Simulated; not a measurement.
# C2H6GeS: a spread of methods and bases

Aim: run C2H6GeS under a spread of inputs, and see what each costs and gives.

The runs use an electronic-structure code, Gaussian basis; the settings change from run to run.

### Step 1. The molecule

The structure was relaxed beforehand with PBE0-D4 in a triple-zeta def2 set.

SMILES `S=C[CH2][GeH3]`, 10 atoms, charge 0, spin multiplicity 1.

Atoms are counted from 1 here; the program's logs count them from 0.

Bond lengths: S1–C2 1.616 Å, C2–C3 1.466 Å, C2–H5 1.094 Å, C3–Ge4 1.989 Å, C3–H6 1.090 Å, C3–H7 1.093 Å, Ge4–H8 1.533 Å, Ge4–H9 1.536 Å, Ge4–H10 1.537 Å. Angles: S1–C2–C3 126.3°, S1–C2–H5 118.9°, C3–C2–H5 114.7°, C2–C3–Ge4 108.5°, C2–C3–H6 112.1°, C2–C3–H7 112.0°, Ge4–C3–H6 106.9°, Ge4–C3–H7 106.1°, H6–C3–H7 110.9°, C3–Ge4–H8 108.3°, C3–Ge4–H9 109.2°, C3–Ge4–H10 108.3°, H8–Ge4–H9 110.3°, H8–Ge4–H10 110.9°, H9–Ge4–H10 109.8°.

### Step 2. r2SCAN/aug-cc-pVTZ

This run has D4 dispersion.

File in.yaml:

```yaml
crystal:
  periodic: [false, false, false]
  atoms:
    - {symbol: S, position_ang: [-1.632813, 0.143885, -2.175293]}
    - {symbol: C, position_ang: [-0.764542, 0.814531, -0.989186]}
    - {symbol: C, position_ang: [0.544871, 0.361603, -0.509958]}
    - {symbol: Ge, position_ang: [0.269168, -0.785906, 1.091289]}
    - {symbol: H, position_ang: [-1.181900, 1.666345, -0.443984]}
    - {symbol: H, position_ang: [1.064197, -0.247549, -1.250321]}
    - {symbol: H, position_ang: [1.171676, 1.194914, -0.180828]}
    - {symbol: H, position_ang: [-0.485584, -2.047033, 0.656208]}
    - {symbol: H, position_ang: [-0.548914, -0.008720, 2.133735]}
    - {symbol: H, position_ang: [1.646941, -1.143373, 1.671340]}
basis:
  gaussian: {orbitals: aug-cc-pVTZ}
hamiltonian: {xc: {name: r2SCAN}, dispersion: d4}
```

The run is started by

```bash
$ dft run in.yaml --threads 4 --pin off --events-out ev --progress --plain --max-ram 10444MiB
```

The log of the run:

```text
Functional definition: r2SCAN
  name "r2SCAN"
  cite "Furness, Kaplan, Ning, Perdew & Sun, J. Phys. Chem. Lett. 11, 8208 (2020) doi:10.1021/acs.jpclett.0c02405"
  cite "Furness, Kaplan, Ning, Perdew & Sun, J. Phys. Chem. Lett. 11, 9248 (2020) doi:10.1021/acs.jpclett.0c03077"
  parent r2scan
  parameter k0 = 0.174
  parameter k1 = 0.065
  parameter a1 = 4.9479
  exchange = r2scan_x(k0 = k0, k1 = k1, a1 = a1)
  correlation = r2scan_c
1550 factors; their error is unknown
mean field evaluation 1: about -69510.1568 eV, gradient 7.8e1 eV
mean field evaluation 2: about -69465.9304 eV, gradient 1.4e2 eV
mean field evaluation 4: about -69524.2443 eV, gradient 1.3e1 eV
mean field evaluation 8: about -69524.6963 eV, gradient 2.5e-1 eV
mean field evaluation 16: about -69524.6543 eV, gradient 5.5e-4 eV
mean field -69524.65431096 eV, -2554.9839204246 hartree, gradient 6.4e-5 eV, S^2 0.000000; 0 other end points of the search recorded, 0 dependent functions left out
reference -69524.65433573 eV, -2554.9839213349 hartree; 33, 33 occupied and 306, 306 virtual orbitals, 1550 factors
Total energy: -69524.70870610 eV, -2554.9859194091 hartree
```

Wall time 7 s (4 threads, shared host); peak memory 0.65 GiB.

### Step 3. wPBEh/ANO-RCC-VTZP

Options: charge +1, multiplicity 2.

in.yaml, as its differences from that of step 2:

```diff
@@ -14,3 +14,6 @@
 basis:
-  gaussian: {orbitals: aug-cc-pVTZ}
-hamiltonian: {xc: {name: r2SCAN}, dispersion: d4}
+  gaussian: {orbitals: ANO-RCC-VTZP}
+total_charge: 1
+magnetization: {spin_polarized: true, initial_magnetization: 1}
+hamiltonian: {xc: {name: wPBEh}}
+output: {forces: true}
```

Same command.

The log of the run, cut to the lines that bear on the results:

```text
Functional definition: wPBEh
  name "wPBEh"
  cite "Heyd, Scuseria & Ernzerhof, J. Chem. Phys. 118, 8207 (2003) doi:10.1063/1.1564060"
  cite "Krukau, Vydrov, Izmaylov & Scuseria, J. Chem. Phys. 125, 224106 (2006) doi:10.1063/1.2404663"
  cite "Heyd & Scuseria, J. Chem. Phys. 120, 7274 (2004) doi:10.1063/1.1668634"
  cite "Ernzerhof & Perdew, J. Chem. Phys. 109, 3313 (1998) doi:10.1063/1.476928"
  cite "Perdew, Burke & Ernzerhof, Phys. Rev. Lett. 77, 3865 (1996) doi:10.1103/PhysRevLett.77.3865"
  parent pbe
[...]
1686 factors; their error is unknown
122 factors; integrals over basis functions are off by at most 2.1e-6 eV
[...]
mean field -70128.98083148 eV, -2577.1925104262 hartree, gradient 7.7e-5 eV, S^2 0.759504; 2 other end points of the search recorded, 0 dependent functions left out
[...]
Relativity: scalar
Atom 0 at    -1.632813     0.143885    -2.175293 Å, force    -0.197974     0.030914    -0.120057 eV/Å
Atom 1 at    -0.764542     0.814531    -0.989186 Å, force     1.227146    -0.145083     0.845650 eV/Å
Atom 2 at     0.544871     0.361603    -0.509958 Å, force    -0.418172     0.527701    -1.311708 eV/Å
Atom 3 at     0.269168    -0.785906     1.091289 Å, force    -0.206658    -0.828096     1.388315 eV/Å
Atom 4 at    -1.181900     1.666345    -0.443984 Å, force    -0.276515     0.000568    -0.190754 eV/Å
Atom 5 at     1.064197    -0.247549    -1.250321 Å, force     0.046352    -0.064809     0.125758 eV/Å
Atom 6 at     1.171676     1.194914    -0.180828 Å, force    -0.196207    -0.006078     0.064954 eV/Å
Atom 7 at    -0.485584    -2.047033     0.656208 Å, force     0.072066     0.249840    -0.152578 eV/Å
Atom 8 at    -0.548914    -0.008720     2.133735 Å, force     0.097890     0.008103    -0.303118 eV/Å
Atom 9 at     1.646941    -1.143373     1.671340 Å, force    -0.147926     0.226941    -0.346463 eV/Å
Dipole moment:    -0.259709     0.496565    -0.675793 e Å
```

Wall time 18 s (4 threads, shared host); peak memory 1.1 GiB.

Largest force 1.630 eV/Å, ⟨S²⟩ 0.760.

### Step 4. r2SCANh/STO-3G

This run has multiplicity 3, restricted open-shell orbitals, D4 dispersion.

in.yaml, as its differences from that of step 3:

```diff
@@ -14,6 +14,4 @@
 basis:
-  gaussian: {orbitals: ANO-RCC-VTZP}
-total_charge: 1
-magnetization: {spin_polarized: true, initial_magnetization: 1}
-hamiltonian: {xc: {name: wPBEh}}
-output: {forces: true}
+  gaussian: {orbitals: STO-3G}
+magnetization: {spin_polarized: false, initial_magnetization: 2}
+hamiltonian: {xc: {name: r2SCANh}, dispersion: d4}
```

The command is unchanged.

The log of the run, cut to the lines that bear on the results:

```text
Functional definition: r2SCANh
  name "r2SCANh"
  cite "Bursch, Neugebauer, Ehlert & Grimme, J. Chem. Phys. 156, 134105 (2022) doi:10.1063/5.0086040"
  cite "Furness, Kaplan, Ning, Perdew & Sun, J. Phys. Chem. Lett. 11, 8208 (2020) doi:10.1021/acs.jpclett.0c02405"
  cite "Furness, Kaplan, Ning, Perdew & Sun, J. Phys. Chem. Lett. 11, 9248 (2020) doi:10.1021/acs.jpclett.0c03077"
  parent r2scan
[...]
502 factors; integrals over basis functions are off by at most 3.9e-5 eV
[...]
mean field -68726.36031035 eV, -2525.6471570053 hartree, gradient 6.2e-5 eV, S^2 2.000000; 2 other end points of the search recorded, 0 dependent functions left out
reference -68726.36031655 eV, -2525.6471572331 hartree; 34, 32 occupied and 9, 11 virtual orbitals, 502 factors
Total energy: -68726.41865795 eV, -2525.6493012399 hartree
```

Wall time 3.5 s (4 threads, shared host).

### Step 5. r2SCAN50/cc-pVTZ-DK

This run has high accuracy, the search for lower states set to light.

in.yaml, as its differences from that of step 4:

```diff
@@ -14,4 +14,6 @@
 basis:
-  gaussian: {orbitals: STO-3G}
-magnetization: {spin_polarized: false, initial_magnetization: 2}
-hamiltonian: {xc: {name: r2SCANh}, dispersion: d4}
+  gaussian: {orbitals: cc-pVTZ-DK}
+hamiltonian: {xc: {name: r2SCAN50}}
+accuracy: high
+scf: {lower_state_search: light}
+output: {forces: true}
```

The command is unchanged.

The log of the run, cut to the lines that bear on the results:

```text
Functional definition: r2SCAN50
  name "r2SCAN50"
  cite "Bursch, Neugebauer, Ehlert & Grimme, J. Chem. Phys. 156, 134105 (2022) doi:10.1063/5.0086040"
  cite "Furness, Kaplan, Ning, Perdew & Sun, J. Phys. Chem. Lett. 11, 8208 (2020) doi:10.1021/acs.jpclett.0c02405"
  cite "Furness, Kaplan, Ning, Perdew & Sun, J. Phys. Chem. Lett. 11, 9248 (2020) doi:10.1021/acs.jpclett.0c03077"
  parent r2scan
[...]
3842 factors; integrals over basis functions are off by at most 4.4e-9 eV
[...]
mean field -70144.60119496 eV, -2577.7665481963 hartree, gradient 6.6e-8 eV, S^2 0.000000; 0 other end points of the search recorded, 0 dependent functions left out
[...]
reference -70144.60119551 eV, -2577.7665482166 hartree; 33, 33 occupied and 188, 188 virtual orbitals, 3842 factors
Total energy: -70144.60119551 eV, -2577.7665482166 hartree
Relativity: scalar
Atom 0 at    -1.632813     0.143885    -2.175293 Å, force     0.244117     0.183242     0.328217 eV/Å
Atom 1 at    -0.764542     0.814531    -0.989186 Å, force    -0.101061     0.032141    -0.011225 eV/Å
Atom 2 at     0.544871     0.361603    -0.509958 Å, force     0.081526    -0.069094     0.052186 eV/Å
Atom 3 at     0.269168    -0.785906     1.091289 Å, force    -0.007929    -0.012571    -0.005740 eV/Å
Atom 4 at    -1.181900     1.666345    -0.443984 Å, force     0.126833    -0.294332    -0.196169 eV/Å
Atom 5 at     1.064197    -0.247549    -1.250321 Å, force    -0.174231     0.196486     0.231394 eV/Å
Atom 6 at     1.171676     1.194914    -0.180828 Å, force    -0.211178    -0.251999    -0.113775 eV/Å
Atom 7 at    -0.485584    -2.047033     0.656208 Å, force     0.186026     0.311732     0.111629 eV/Å
Atom 8 at    -0.548914    -0.008720     2.133735 Å, force     0.196057    -0.186259    -0.251935 eV/Å
Atom 9 at     1.646941    -1.143373     1.671340 Å, force    -0.340160     0.090656    -0.144581 eV/Å
Dipole moment:     0.406665     0.128135     0.428918 e Å
```

Run time: 25 s. Hardware: 4 threads, shared host; peak memory 1.5 GiB.

Largest force 0.448 eV/Å, dipole 2.90 D.

### Step 6. r2SCAN0/6-31G

Options: charge -1, multiplicity 2, coordinates scaled by 1.25, high accuracy.

File in.yaml:

```yaml
crystal:
  periodic: [false, false, false]
  atoms:
    - {symbol: S, position_ang: [-2.041016, 0.179857, -2.719117]}
    - {symbol: C, position_ang: [-0.955678, 1.018163, -1.236482]}
    - {symbol: C, position_ang: [0.681089, 0.452004, -0.637448]}
    - {symbol: Ge, position_ang: [0.336460, -0.982382, 1.364111]}
    - {symbol: H, position_ang: [-1.477374, 2.082931, -0.554980]}
    - {symbol: H, position_ang: [1.330246, -0.309436, -1.562902]}
    - {symbol: H, position_ang: [1.464595, 1.493643, -0.226035]}
    - {symbol: H, position_ang: [-0.606980, -2.558791, 0.820259]}
    - {symbol: H, position_ang: [-0.686143, -0.010900, 2.667169]}
    - {symbol: H, position_ang: [2.058676, -1.429216, 2.089175]}
basis:
  gaussian: {orbitals: 6-31G}
total_charge: -1
magnetization: {spin_polarized: true, initial_magnetization: 1}
hamiltonian: {xc: {name: r2SCAN0}}
accuracy: high
output: {forces: true}
```

Launched as before.

The log of the run, cut to the lines that bear on the results:

```text
Functional definition: r2SCAN0
  name "r2SCAN0"
  cite "Bursch, Neugebauer, Ehlert & Grimme, J. Chem. Phys. 156, 134105 (2022) doi:10.1063/5.0086040"
  cite "Furness, Kaplan, Ning, Perdew & Sun, J. Phys. Chem. Lett. 11, 8208 (2020) doi:10.1021/acs.jpclett.0c02405"
  cite "Furness, Kaplan, Ning, Perdew & Sun, J. Phys. Chem. Lett. 11, 9248 (2020) doi:10.1021/acs.jpclett.0c03077"
  parent r2scan
[...]
1621 factors; integrals over basis functions are off by at most 6.7e-9 eV
[...]
mean field -69503.25450883 eV, -2554.1974922015 hartree, gradient 9.0e-8 eV, S^2 0.792423; 0 other end points of the search recorded, 0 dependent functions left out
[...]
reference -69503.25451112 eV, -2554.1974922856 hartree; 34, 33 occupied and 38, 39 virtual orbitals, 1621 factors
Total energy: -69503.25451112 eV, -2554.1974922856 hartree
Atom 0 at    -2.041016     0.179857    -2.719117 Å, force     2.149309     1.438269     2.871452 eV/Å
Atom 1 at    -0.955678     1.018163    -1.236482 Å, force     0.884889     0.614175     0.694648 eV/Å
Atom 2 at     0.681089     0.452004    -0.637448 Å, force    -0.578218     1.030775    -1.374590 eV/Å
Atom 3 at     0.336460    -0.982382     1.364111 Å, force     0.055826     0.478166    -0.851320 eV/Å
Atom 4 at    -1.477374     2.082931    -0.554980 Å, force     1.835708    -3.589079    -2.023714 eV/Å
Atom 5 at     1.330246    -0.309436    -1.562902 Å, force    -2.265687     2.549042     3.114640 eV/Å
Atom 6 at     1.464595     1.493643    -0.226035 Å, force    -2.546974    -3.403338    -1.309501 eV/Å
Atom 7 at    -0.606980    -2.558791     0.820259 Å, force     1.264875     2.020364     1.018006 eV/Å
Atom 8 at    -0.686143    -0.010900     2.667169 Å, force     1.344367    -1.466629    -1.567638 eV/Å
Atom 9 at     2.058676    -1.429216     2.089175 Å, force    -2.144094     0.328255    -0.571983 eV/Å
Dipole moment:     0.959603    -0.200758     1.290214 e Å
```

Run time: 10 s. Hardware: 4 threads, shared host; peak memory 0.58 GiB.

Largest force 4.619 eV/Å, ⟨S²⟩ 0.792.

[end of part 1 of 2]
